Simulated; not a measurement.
# Ir2Pd: a trial structure relaxed, part 3 of 3

Aim: relax a trial structure of Ir2Pd and see where it ends.

DFT PBE, scalar-relativistic, plane waves, PAW. Earlier steps stand in the parts before.

### 4 Spin check on a coarse mesh

Input file input.yaml:

```yaml
crystal:
  lattice:
    - [0.0, 2.9564301479, 2.9564301479]
    - [2.9564301479, 0.0, 2.9564301479]
    - [2.9564301479, 2.9564301479, 0.0]
  atoms:
    - { symbol: Pd, position: [0.0, 0.0, 0.0], spin: 1.0 }
    - { symbol: Ir, position: [0.25, 0.25, 0.25], spin: 1.0 }
    - { symbol: Ir, position: [0.75, 0.75, 0.75], spin: 1.0 }
basis:
  ecutwfc: 420
kpoints:
  mp_grid: { grid: [6, 6, 6] }
hamiltonian:
  xc: pbe
scf:
  occupations: { method: gaussian, width: 0.1 }
  lower_state_search: "off"
output:
  forces: true
  stress: true
  eigenvalues: true
  populations: true
magnetization:
  spin_polarized: true
```

The run is started by

```sh
$ dft run input.yaml --threads 1 --pin off --max-ram 2048MiB --backend cpu --events-out ev --progress --plain --runs-dir out
```

The log of the run, cut to the lines that bear on the results:

```text
[...]
SCF converged after 14 iterations
Magnetization: -0.0000 μB (26.0000 up, 26.0000 down)
Absolute magnetization: 0.0000 μB (∫|ρ↑−ρ↓|, with the PAW one-centre terms)
Spin contamination: 0.0000 ħ² per cell (⟨S²⟩ above its minimum at these occupations)
Per-site moments (μB) at R_I (Å): [(-5.175045097607949e-6, 1.0561417401956787), (-7.78821357064406e-6, 1.056141740195679), (-7.78821357063778e-6, 1.0561417401956787)]
[...]
--- Stress (GPa, compression-positive) ---
        0.019487      -0.000000       0.000000
        0.000000       0.019487      -0.000000
       -0.000000       0.000000       0.019487
  P = ⅓ Tr σ = 0.0195 GPa (0.195 kbar)
--- Band table (eV; the first three rows and the last of 32) ---
[...]
--- Löwdin populations: 3 sites ---
  site symbol       q [e]    m [muB]
     0     Pd     16.9954    -0.0000
     1     Ir     17.1493    -0.0000
     2     Ir     17.1493    -0.0000
  spilling = 0.013576 (of n_electrons = 52.000000)
```

Run time: 5.3 s. Hardware: 1 thread of Arm Neoverse V1, shared host; peak memory 0.32 GiB.

Site by site:

| atom | Löwdin electrons |
| --- | --- |
| Pd1 | 17.00 |
| Ir2 | 17.15 |
| Ir3 | 17.15 |

The Löwdin counts miss 0.71 of the 52 electrons, which the atomic orbitals do not span, so they are no charges.

The same cell is solved with trial moments on Ir and Pd. The largest site moment that stays is 0.00 μB and the cell's total 0.00 μB. The workflow keeps spin only above 0.25 μB on a site, so the next run goes without spin.

### 5 Final relaxation

The end of the coarse run is made exact in the group found at a tolerance of 0.06 Å and reduced to its primitive cell.

Input file input.yaml:

```yaml
crystal:
  lattice:
    - [0.0, 2.9564301479, 2.9564301479]
    - [2.9564301479, 0.0, 2.9564301479]
    - [2.9564301479, 2.9564301479, 0.0]
  atoms:
    - { symbol: Pd, position: [0.0, 0.0, 0.0] }
    - { symbol: Ir, position: [0.25, 0.25, 0.25] }
    - { symbol: Ir, position: [0.75, 0.75, 0.75] }
basis:
  ecutwfc: 420
kpoints:
  mp_grid: { grid: [14, 14, 14] }
hamiltonian:
  xc: pbe
scf:
  occupations: { method: gaussian, width: 0.1 }
output:
  forces: true
  stress: true
  eigenvalues: true
relax:
  adjacent_minimum: "off"
  f_tol: 0.01
  max_steps: 80
  cell: { stress_tol: 0.05 }
```

The run is started by

```sh
$ dft run input.yaml --threads 1 --pin off --max-ram 2048MiB --backend cpu --events-out ev --progress --plain --runs-dir out
```

The log of the run, cut to the lines that bear on the results:

```text
Warning: RAYON_NUM_THREADS=1 ignored (pool sized by the plan → 1); use --threads N
[...]
[... 4 set-up lines as earlier in the session ...]
[...]
Crystal: 3 atoms, lattice volume = 51.681 Å³
[...]
--- Relaxed structure (1 steps of the walk, 1 accepted, 1 SCFs on fresh bases) ---
  F+E_penalty+E_count = -30840.73722498 eV   max|allowed force component| = 2.159e-17 eV/Å   (the final SCF, on the basis selected at the relaxed cell)
  cell:  # Å, volume = 51.6812 Å³
    - [0.0, 2.9564301479, 2.9564301479]
    - [2.9564301479, 0.0, 2.9564301479]
    - [2.9564301479, 2.9564301479, 0.0]
  atoms:
    - { symbol: Pd, position: [0.0, 0.0, 0.0] }
    - { symbol: Ir, position: [0.25, 0.25, 0.25] }
    - { symbol: Ir, position: [0.7499999999999999, 0.7499999999999999, 0.7499999999999999] }
```

Wall time 16 s (1 thread of Arm Neoverse V1, shared host); peak memory 0.42 GiB.

The steps of the relaxation:

```csv
step,E - E(step 1) (eV/cell),largest force component (eV/Å),pressure (GPa),volume (Å³)
1,0.0000,0.0000,-0.02,51.68
2,0.0000,0.0000,-0.02,51.68
```

Step 1 is the start. Step 2 repeats the geometry before it on a plane-wave basis chosen anew for that cell, so its energy need not be comparable with the rows above.

Lengths and angles in the start's conventional setting:

|  | before | after | change |
| --- | --- | --- | --- |
| a (Å) | 5.913 | 5.913 | 0.0 % |
| b (Å) | 5.913 | 5.913 | 0.0 % |
| c (Å) | 5.913 | 5.913 | 0.0 % |
| volume (Å³/atom) | 17.23 | 17.23 | 0.0 % |
| shortest distance (Å) | 2.560 | 2.560 | 0.0 % |
| space group (0.01 Å) | Fm-3m | Fm-3m | same |

The run keeps the 48 symmetry operations of the start, so it could not have lowered the symmetry.

### 6 Variant: xc pbesol, ecutwfc left out

input.yaml, as its differences from that of step 5:

```diff
@@ -9,4 +9,2 @@
     - { symbol: Ir, position: [0.75, 0.75, 0.75] }
-basis:
-  ecutwfc: 420
 kpoints:
@@ -14,3 +12,3 @@
 hamiltonian:
-  xc: pbe
+  xc: pbesol
 scf:
@@ -19,8 +17,3 @@
   forces: true
+  eigenvalues: true
   stress: true
-  eigenvalues: true
-relax:
-  adjacent_minimum: "off"
-  f_tol: 0.01
-  max_steps: 80
-  cell: { stress_tol: 0.05 }
```

The run is started by

```sh
$ dft run input.yaml --threads 1 --pin off --max-ram 2048MiB --backend cpu --events-out ev --progress --plain --runs-dir out
```

The log of the run, cut to the lines that bear on the results:

```text
Warning: RAYON_NUM_THREADS=1 ignored (pool sized by the plan → 1); use --threads N
[...]
[... 3 set-up lines as earlier in the session ...]
Functional definition: PBEsol
[...]
Crystal: 3 atoms, lattice volume = 51.681 Å³
[...]
Fermi energy:    18.662493 eV
[...]
--- Forces (eV/Å), atoms counted from 1 ---
  atom   1  Pd    -0.00000000     0.00000000     0.00000000
  atom   2  Ir    -0.00000000    -0.00000000     0.00000000
  atom   3  Ir     0.00000000     0.00000000     0.00000000
[...]
--- Stress (GPa, compression-positive) ---
       -8.514633       0.000000       0.000000
       -0.000000      -8.514633      -0.000000
       -0.000000       0.000000      -8.514633
  P = ⅓ Tr σ = -8.5146 GPa (-85.146 kbar)
--- Band table (eV; the first three rows and the last of 104) ---
[...]
```

It took 7 s on 1 thread of Arm Neoverse V1, shared host; peak memory 0.41 GiB.

| run | ending | energy change | pressure (GPa) | gap (eV) | force (eV/Å) | cycles | time |
| --- | --- | --- | --- | --- | --- | --- | --- |
| step 5 | converged | - | 0.0 | 0.00 | 0.00 | - | 16 s |
| variant | converged | not comparable | -8.5 | 0.00 | 0.00 | 6 | 7 s |

Total energies don't compare across a change of functional; the pressure goes from 0.0 to -8.5 GPa. At this fixed cell a lower pressure means that this functional prefers a smaller volume than the reference.

### 7 Outcome

The summary covers parts 1 to 3. Changes of volume or cell count from the first structure of part 1.

| quantity | value |
| --- | --- |
| symmetry at the end (tolerance 0.05 Å) | space group Fm-3m (No. 225) |
| conventional cell | a = 5.913 Å, b = 5.913 Å, c = 5.913 Å, α = 90.00°, β = 90.00°, γ = 90.00° |
| volume | 17.23 Å³/atom |
| energy over the elements | +0.92 eV/atom |
| gap on the mesh | none (metal) |

The space group Fm-3m (No. 225) is kept, and the volume per atom grows by 23.6 % from the first guess. The formation energy is positive, so the separate elements lie lower. No finished test with a distortion of lower symmetry is shown, so the end may be a saddle point. The runs treat Ir without spin-orbit coupling. Other magnetic orders were not searched.
